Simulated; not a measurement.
# Nb⁴⁺ in [Kr] 4d1: an all-electron calculation

What are the levels of the niobium ion Nb4+, how large are its shells, and how does its energy divide?

Program: a radial shooting solver on a logarithmic mesh, Libxc functionals. Level of theory: Dirac Kohn-Sham, PBE, spin-unpolarised, spherical densities, finite nucleus; open shells are shared between the two j in proportion to 2j + 1. These are calculated values, not measurements, unless marked.

## 1. The atom as given

* element: niobium (Z = 41)
* charge: +4
* electrons: 37
* configuration: [Kr] 4d1
* nuclear rms radius: 4.324 fm

The outer shells:

Nb⁴⁺
```
[Kr] core
4d [↑ ][  ][  ][  ][  ]
```

## 2. Self-consistent calculation

Input:

```text
Z 41
configuration [Kr] 4d1 5s0 5p0
relativity Dirac
functional pbe,pbe
spin unpolarised
j_filling average
nucleus finite rms 4.324 fm
c 137.035999084
```

Run with:

```sh
python run_ks.py task.json out
```

The same process makes all the runs of this session.

**Question.** What will this run give?

**Answer**, as computed:

```
                        quantity                   value
                    total energy     -3817.03769 hartree
exchange-correlation share of it                  3.08 %
                            −T/E                  1.0352
          highest occupied level       4d5/2, -43.302 eV
    most extended occupied level  4d5/2, <r> = 1.61 bohr
 radius at density 0.001 e/bohr³               3.00 bohr
    maxima of the radial density                       3
         ionisation energy, NIST        50.573 (exp.) eV
```

**Reading.** 4 principal shells are occupied and 3 maxima appear in the radial density; where shells overlap, one shows as a shoulder or not at all. Relativity lifts −T/E to 1.035. Minus the highest eigenvalue, 43.302 eV, is 86 % of the tabulated ionisation energy (50.573 eV); the potential of a semilocal functional falls off too fast, so its top eigenvalue is too shallow. Spin polarisation and multiplet splitting are left out. Sharing an open shell by 2j + 1 raises it above the true ground level by a part of the spin-orbit splitting, which enters the differences from NIST.

**Sources of the measured values.**

From NIST: ionisation energy of Nb⁴⁺ 50.5728 eV.

Run time: the run behind this needed 0.16 s of wall time on one thread (processor not recorded).
